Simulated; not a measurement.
# Nb5Si3: a trial structure relaxed, part 3 of 3

Where does Nb5Si3 go from the start given, structure reported for this formula (I4/mcm, No. 140)?

DFT PBE, scalar-relativistic, plane waves, PAW. The steps go on from the part before.

## (4) The relaxation

Contents of input.yaml:

```yaml
crystal:
  lattice:
    - [-3.2982411877, 3.2982411877, 5.9668134715]
    - [3.2982411877, -3.2982411877, 5.9668134715]
    - [3.2982411877, 3.2982411877, -5.9668134715]
  atoms:
    - { symbol: Nb, position: [0.81511138, 0.31511138, 0.8320435861] }
    - { symbol: Nb, position: [0.31511138, 0.4830677939, 0.5] }
    - { symbol: Nb, position: [0.4830677939, 0.9830677939, 0.1679564139] }
    - { symbol: Nb, position: [0.9830677939, 0.81511138, 0.5] }
    - { symbol: Nb, position: [0.68488862, 0.5169322061, 0.5] }
    - { symbol: Nb, position: [0.18488862, 0.68488862, 0.1679564139] }
    - { symbol: Nb, position: [0.0169322061, 0.18488862, 0.5] }
    - { symbol: Nb, position: [0.5169322061, 0.0169322061, 0.8320435861] }
    - { symbol: Nb, position: [0.0, 0.0, 0.0] }
    - { symbol: Nb, position: [0.5, 0.5, 0.0] }
    - { symbol: Si, position: [0.25, 0.25, 0.0] }
    - { symbol: Si, position: [0.75, 0.75, 0.0] }
    - { symbol: Si, position: [0.8707426414, 0.3707426414, 0.2414852827] }
    - { symbol: Si, position: [0.3707426414, 0.1292573586, 0.5] }
    - { symbol: Si, position: [0.1292573586, 0.6292573586, 0.7585147173] }
    - { symbol: Si, position: [0.6292573586, 0.8707426414, 0.5] }
basis:
  ecutwfc: 420
kpoints:
  mp_grid: { grid: [8, 8, 8] }
hamiltonian:
  xc: pbe
scf:
  occupations: { method: gaussian, width: 0.1 }
output:
  forces: true
  stress: true
  eigenvalues: true
  write_density: true
  write_potential: true
  elf: true
  volumetric_format: npy
relax:
  adjacent_minimum: "off"
  f_tol: 0.01
  max_steps: 80
  cell: { stress_tol: 0.05 }
```

Started as:

```bash
dft run input.yaml --threads 1 --pin off --max-ram 2560MiB --backend cpu --events-out ev --progress --plain --runs-dir out
```

Output:

```text
Warning: RAYON_NUM_THREADS=1 ignored (pool sized by the plan → 1); use --threads N
Engine: dft, aarch64-unknown-linux-gnu
Pseudopotentials: kind: paw
Pseudopotential: Nb, paw, valence charge 13, recommended cutoff 420 eV (normal), Nb.paw
Pseudopotential: Si, paw, valence charge 4, recommended cutoff 420 eV (normal), Si.paw
Functional definition: PBE
  parameter kappa = 0.804
  parameter beta = 0.06672455060314922
  exchange = pbe_x(kappa = kappa, mu = beta*pi^2/3)
  correlation = pbe_c(beta = beta)
Crystal: 16 atoms, lattice volume = 259.637 Å³
Basis set: ecut = 420 eV, 5051 PW (Γ), exchange–correlation on 108×108×108 points (8 copies of the dense FFT grid, shifted against one another)
Bands: 93, of which v1, the nominal top of the filled ones, is band 77 counted from 1 (76 counted from 0)
Symmetry: 16 space group operations
Space group: I4/mcm (ITA 140), of the structure as read, at distance tolerance 6.4e-5 Å
k-points: 59 of 512
Non-local potential: Nb, projectors of the file, l = 0: 3, l = 1: 2, l = 2: 2, l = 3: 1
Non-local potential: Si, projectors of the file, l = 0: 2, l = 1: 2, l = 2: 2
PAW form: soft (Blöchl's): semilocal exchange-correlation on the pseudo side does not see the compensation charge
PAW one-centre angular grid: Nb, 590 points (default); XC on 64 Gauss nodes
PAW one-centre angular grid: Si, 110 points (default); XC on 64 Gauss nodes
Initial density: superposition of atomic densities (neutral atoms: chi_scale 0, normalization atom), corrected by the library's trained network
Initial wavefunctions: pseudopotential atomic-orbital guess
Functional: x = pbe(κ = 0.804, μ = 0.2195149727645171), c = pbe(β = 0.06672455060314922)
SCF iter   1: F=—  HF=-49348.729867 eV  |F-HF|=—  |Δ(HF+E_count)|=         —  Δρ=2.82e-3  dr2=3.07e-2  ethr=1.77e-3  ⟨swp⟩=5.8  Hψ=21602  notcnv=0
preconditioner: auto → Kerker (q_TF=auto, 2.501 Å⁻¹)  [metal: Δε(μ)=0.003 eV  Ē_g=4.992 eV  σ=0.100 eV  W_gap=0.02  n_scr=68 (ndim 8)  ℏωp=19.8 eV  f_vac=0.000  D(μ)=6.48/eV (n_scr^D=36)]
SCF iter   2: F=—  HF=-49348.723716 eV  |F-HF|=—  |Δ(HF+E_count)|=   6.15e-3  Δρ=1.60e-3  dr2=1.18e-2  ethr=2.00e-5  ⟨swp⟩=1.9  Hψ=6546  notcnv=0
SCF iter   3: F=—  HF=-49348.721510 eV  |F-HF|=—  |Δ(HF+E_count)|=   2.21e-3  Δρ=2.54e-4  dr2=2.44e-4  ethr=7.65e-6  ⟨swp⟩=2.0  Hψ=7220  notcnv=0
SCF iter   4: F=—  HF=-49348.721453 eV  |F-HF|=—  |Δ(HF+E_count)|=   5.66e-5  Δρ=8.48e-5  dr2=2.42e-5  ethr=1.58e-7  ⟨swp⟩=2.0  Hψ=7153  notcnv=0
SCF iter   5: F=—  HF=-49348.721135 eV  |F-HF|=—  |Δ(HF+E_count)|=   3.19e-4  Δρ=1.78e-5  dr2=8.52e-7  ethr=1.57e-8  ⟨swp⟩=2.0  Hψ=7139  notcnv=0
SCF iter   6: F=-49348.721134 eV  HF=-49348.721134 eV  |F-HF|=1.01e-8  |Δ(HF+E_count)|=   1.47e-7  Δρ=3.08e-6  dr2=2.47e-8  ethr=6.49e-11  ⟨swp⟩=13.3  Hψ=35936  notcnv=0
SCF 1 converged in 6 iterations: F = -49348.721134 eV  dr2 = 2.47e-8
relax step   1: F+E_penalty+E_count = -49348.72113439 eV  Δ(F+E_penalty+E_count) = +0.000e0 eV  max|allowed force component| = 1.435e-2 eV/Å  Δτ_max = 0.0000 Å  P = +0.118 GPa  Ω = 259.637 Å³  (6 SCF iters, dr2 threshold 1.00e-7 eV, accepted)
[... 14 lines left out ...]
relax step   2: F+E_penalty+E_count = -49348.72019222 eV  Δ(F+E_penalty+E_count) = +9.422e-4 eV  max|allowed force component| = 2.497e-2 eV/Å  Δτ_max = 0.0042 Å  P = -0.120 GPa  Ω = 259.920 Å³  energy of the carried Pulay correction = -5.477e-5 eV  (6 SCF iters, dr2 threshold 1.84e-7 eV, rejected (line search))
[... 11 lines left out ...]
relax step   3: F+E_penalty+E_count = -49348.72177421 eV  Δ(F+E_penalty+E_count) = -6.398e-4 eV  max|allowed force component| = 2.096e-3 eV/Å  Δτ_max = 0.0018 Å  P = -0.018 GPa  Ω = 259.812 Å³  energy of the carried Pulay correction = -3.391e-5 eV  (7 SCF iters, accepted)
[... 16 lines left out ...]
relax step   4: F+E_penalty+E_count = -49348.72180121 eV  Δ(F+E_penalty+E_count) = -2.699e-5 eV  max|allowed force component| = 2.093e-3 eV/Å  Δτ_max = 0.0000 Å  P = -0.018 GPa  Ω = 259.812 Å³  stress off target by 3.20e-2 GPa  SCF on the basis re-selected at this cell (its energy is not comparable with the rows above)  (7 SCF iters)
basis re-selected at this cell: Δ(F+E_penalty+E_count) = -2.699e-5 eV, ΔP = +0.000 GPa vs the last step (what re-selecting the basis moved, of the pressure what is left beyond the Pulay correction that the steps carried, after the strain that the cell walked since its last selection, with what the two solves' SCF thresholds leave and, on support functions, any second-order correction that the steps lacked; it is no measure of the basis error at this ecutwfc). This SCF's stress stands 3.20e-2 GPa from its target on what of the cell is left free (relax.cell.stress_tol is 5.00e-2 GPa) and its largest allowed force component is 2.09e-3 eV/Å (relax.f_tol is 1.00e-2 eV/Å): within both
SCF converged after 7 iterations
Free energy (F): -49348.721801 eV
Harris-Foulkes:  -49348.721801 eV  (|F-HF|=7.28e-12)
Internal energy: -49348.689459 eV  (E = F + TS)
E sigma→0 (E₀):  -49348.705630 eV
Entropy (-TS):   -0.032342 eV (-2.021 meV/atom)
Fermi energy:    16.167645 eV
--- Per-component energies (eV) ---
  E_band       = -738.393034
  E_kinetic    = 4199.259040
  E_local      = -8001.909328  (includes V_loc(G=0)·N_el)
  E_nonlocal   = 1344.049007
  E_hartree    = 2615.702931
  E_xc         = -2097.950833
  E_vxc        = -2425.418530  (∫ρ·V_xc dr)
  E_paw        = -33808.293792  (= ΣΔE_a)
  E_vpaw       = -1085.779195  (= ΣTr[D̂ρ^β])
  E_aug_tail   = 0.000109  (compensation charges beyond the density's cutoff)
  E_ewald      = -13599.546594
  E_smearing   = -0.032342  (= −TS)
  E_closure    = 0.000000  (closes the sum)
  Σ components = -49348.721801   (vs F -49348.721801, Δ=0.00e0)
--- Forces (eV/Å), atoms counted from 1 ---
  atom   1  Nb    -0.00117448    -0.00117448    -0.00082100
  atom   2  Nb     0.00117448    -0.00117448    -0.00082100
  atom   3  Nb     0.00117448     0.00117448    -0.00082100
  atom   4  Nb    -0.00117448     0.00117448    -0.00082100
  atom   5  Nb    -0.00117448     0.00117448     0.00082100
  atom   6  Nb     0.00117448     0.00117448     0.00082100
  atom   7  Nb     0.00117448    -0.00117448     0.00082100
  atom   8  Nb    -0.00117448    -0.00117448     0.00082100
  atom   9  Nb     0.00000000    -0.00000000     0.00000000
  atom  10  Nb     0.00000000     0.00000000    -0.00000000
  atom  11  Si     0.00000000    -0.00000000     0.00000000
  atom  12  Si    -0.00000000     0.00000000     0.00000000
  atom  13  Si    -0.00209265    -0.00209265     0.00000000
  atom  14  Si     0.00209265    -0.00209265     0.00000000
  atom  15  Si     0.00209265     0.00209265     0.00000000
  atom  16  Si    -0.00209265     0.00209265     0.00000000
  max |Σ_I F_I| component: 1.73e-18 eV/Å
--- Stress (GPa, compression-positive) ---
       -0.011011       0.000000      -0.000000
        0.000000      -0.011011       0.000000
        0.000000       0.000000      -0.032027
  P = ⅓ Tr σ = -0.0180 GPa (-0.180 kbar)
--- Band table (eV; the first three rows and the last of 59) ---
  k-point 0: bands = ["-38.8313", "-38.7762", "-38.7724", "-38.7724", "-38.7443", "-38.7423", "-38.7271", "-38.7271", "-38.6195", "-38.6055", "-15.2024", "-15.1806", "-15.1787", "-15.1651", "-15.1651", "-15.0638", "-15.0479", "-15.0479", "-14.9961", "-14.9961", "-14.9393", "-14.9182", "-14.8902", "-14.8488", "-14.8488", "-14.8237", "-14.8149", "-14.8001", "-14.7290", "-14.7076", "-14.7076", "-14.6814", "-14.6406", "-14.6406", "-14.6179", "-14.6179", "-14.5495", "-14.5326", "-14.5326", "-14.5139", "5.2560", "6.4044", "7.8121", "8.3019", "8.8558", "8.8558", "10.8433", "10.8541", "11.3281", "11.5146", "11.5146", "11.5849", "12.4750", "12.4750", "12.7534", "12.8436", "12.9822", "12.9822", "13.2094", "13.2094", "13.2397", "13.5826", "13.7289", "13.9788", "13.9788", "14.0414", "14.1347", "14.3528", "14.7946", "14.7946", "14.9697", "15.1123", "15.1434", "15.1448", "15.4358", "15.5614", "15.5614", "16.5742", "16.5742", "17.0080", "17.1601", "17.1601", "17.2832", "17.2928", "17.5706", "17.5762", "17.5762", "17.5956", "17.6333", "17.6333", "17.9452", "18.3516", "18.5514"]
[... 3 lines left out ...]
--- Relaxed structure (3 steps of the walk, 2 accepted, 1 SCFs on fresh bases) ---
  F+E_penalty+E_count = -49348.72180121 eV   max|allowed force component| = 2.093e-3 eV/Å   (the final SCF, on the basis selected at the relaxed cell)
  cell:  # Å, volume = 259.8121 Å³
    - [-3.301095318618791, 3.301095318618791, 5.960506800064826]
    - [3.301095318618791, -3.301095318618791, 5.960506800064826]
    - [3.301095318618791, 3.301095318618791, -5.960506800064826]
  atoms:
    - { symbol: Nb, position: [0.8152589175871752, 0.315258917587175, 0.8324215006074698] }
    - { symbol: Nb, position: [0.3152589175871749, 0.4828374169797051, 0.5] }
    - { symbol: Nb, position: [0.48283741697970517, 0.9828374169797052, 0.16757849939253022] }
    - { symbol: Nb, position: [0.9828374169797052, 0.815258917587175, 0.5] }
    - { symbol: Nb, position: [0.684741082412825, 0.5171625830202948, 0.5] }
    - { symbol: Nb, position: [0.184741082412825, 0.684741082412825, 0.16757849939253022] }
    - { symbol: Nb, position: [0.01716258302029483, 0.18474108241282505, 0.5] }
    - { symbol: Nb, position: [0.517162583020295, 0.01716258302029483, 0.8324215006074698] }
    - { symbol: Nb, position: [1.0272541018687264e-21, 2.054508203737452e-21, 3.0817623056061785e-21] }
    - { symbol: Nb, position: [0.5, 0.5, 3.0817623056061743e-21] }
    - { symbol: Si, position: [0.25, 0.25, 3.0817623056061668e-21] }
    - { symbol: Si, position: [0.7500000000000001, 0.7500000000000001, 3.0817623056061657e-21] }
    - { symbol: Si, position: [0.870809476098835, 0.37080947609883497, 0.24161895219766993] }
    - { symbol: Si, position: [0.37080947609883497, 0.12919052390116498, 0.49999999999999994] }
    - { symbol: Si, position: [0.129190523901165, 0.629190523901165, 0.7583810478023301] }
    - { symbol: Si, position: [0.629190523901165, 0.8708094760988349, 0.4999999999999999] }
```

It took 7.7 min on 1 thread of Arm Neoverse V2, shared host; peak memory 1.2 GiB.

The steps of the relaxation:

```csv
step,energy from step 1 (eV/cell),largest force component (eV/Å),pressure (GPa),volume (Å³)
1,0.0000,0.0143,0.12,259.64
2,0.0009,0.0250,-0.12,259.92
3,-0.0006,0.0021,-0.02,259.81
4,-0.0007,0.0021,-0.02,259.81
```

Step 1 is the start. Step 4 repeats the geometry before it on a plane-wave basis chosen anew for that cell, so its energy need not be comparable with the rows above. Step 2 was tried and not accepted.

Lengths and angles in the start's conventional setting:

|  | before | after | change |
| --- | --- | --- | --- |
| a (Å) | 6.596 | 6.602 | +0.1 % |
| b (Å) | 6.596 | 6.602 | +0.1 % |
| c (Å) | 11.934 | 11.921 | -0.1 % |
| volume (Å³/atom) | 16.23 | 16.24 | +0.1 % |
| shortest distance (Å) | 2.412 | 2.412 | 0.0 % |
| space group (0.01 Å) | I4/mcm | I4/mcm | same |

The run keeps the 16 symmetry operations of the start, so it could not have lowered the symmetry.

The maps below are laid out on this run's own conventional cell (a, b, c = 6.602, 6.602, 11.921 Å).

Density in a lattice plane of the grid's cell (edges 6.60 and 6.60 Å, at 0.000 of the third edge), which holds Nb and Si.

Ten even steps from ' ' (0.08 e/Å³) to '@' (5.01 e/Å³):
```
@@@@++..                                  ::++@@
++==::                                      ::==
..                                              
                                                
                                                
                                                
                        ..                      
                    ::==++==::                  
                  ::++@@@@@@++..                
                  ::##@@%%@@##::                
                  ..++@@@@@@++::                
                    ::==++==::                  
                        ..                      
                                                
                                                
                                                
..                                              
++==::                                      ::==
@@@@++::                                  ..++@@
%%@@##::                                  ::##@@
```
Columns run along the first of these edges and rows up along the second, over one cell in 24 and 20 even steps from the bottom left corner. Atoms in the plane (fractional): Nb at (0.00, 0.00), Nb at (0.50, 0.50), Si at (0.37, 0.87), Si at (0.13, 0.37), Si at (0.63, 0.13), Si at (0.87, 0.63).

ELF in the same plane.

Ten even steps from '0' (0.05) to '9' (0.74):
```
799425985347887778742599
986237853324775445542258
322259843424875334564212
333468974458986445688764
876557898889876557898889
986445688764333468974458
875334564212322259843424
775445542258986237853324
887778742599799425985347
988789842695059624898788
874358952499799524787778
742335873268985224554457
842434895222321246543357
985447986433346788654468
898889875567898889875567
346788654468985447986433
321246543357842434895222
985224554457742335873268
799524787778874358952499
059624898788988789842695
```
Columns run along the first of these edges and rows up along the second, over one cell in 24 and 20 even steps from the bottom left corner. Atoms in the plane (fractional): Nb at (0.00, 0.00), Nb at (0.50, 0.50), Si at (0.37, 0.87), Si at (0.13, 0.37), Si at (0.63, 0.13), Si at (0.87, 0.63).

Both are smooth fields of the valence electrons: close to the nuclei they are not physical.

Outside the cores ELF peaks at 0.76 beside Si, off the lines to its neighbours, 1.0 Å from Si; 0.76 in the shell around Si, 1.0 Å from Si; 0.68 on the Si–Si line, 1.2 Å from Si.

## (5) Results

This closing draws on all 3 parts. Changes of volume or cell count from the first structure of part 1.

Formation energies count from the elements, computed with the same settings in runs not shown here.

```
                          quantity                                                                       value
               cell (conventional)  a = 6.602 Å, b = 6.602 Å, c = 11.921 Å, α = 90.00°, β = 90.00°, γ = 90.00°
                       space group                                                            I4/mcm (No. 140)
                            volume                                                               16.24 Å³/atom
                   gap on the mesh                                                                none (metal)
formation energy from the elements                                                              -0.688 eV/atom
```

In words: The space group stayed I4/mcm, and from the first guess the volume went from 16.03 to 16.24 Å³/atom. With -0.69 eV/atom it lies under the elements, which doesn't yet make it stable against other compounds of them.
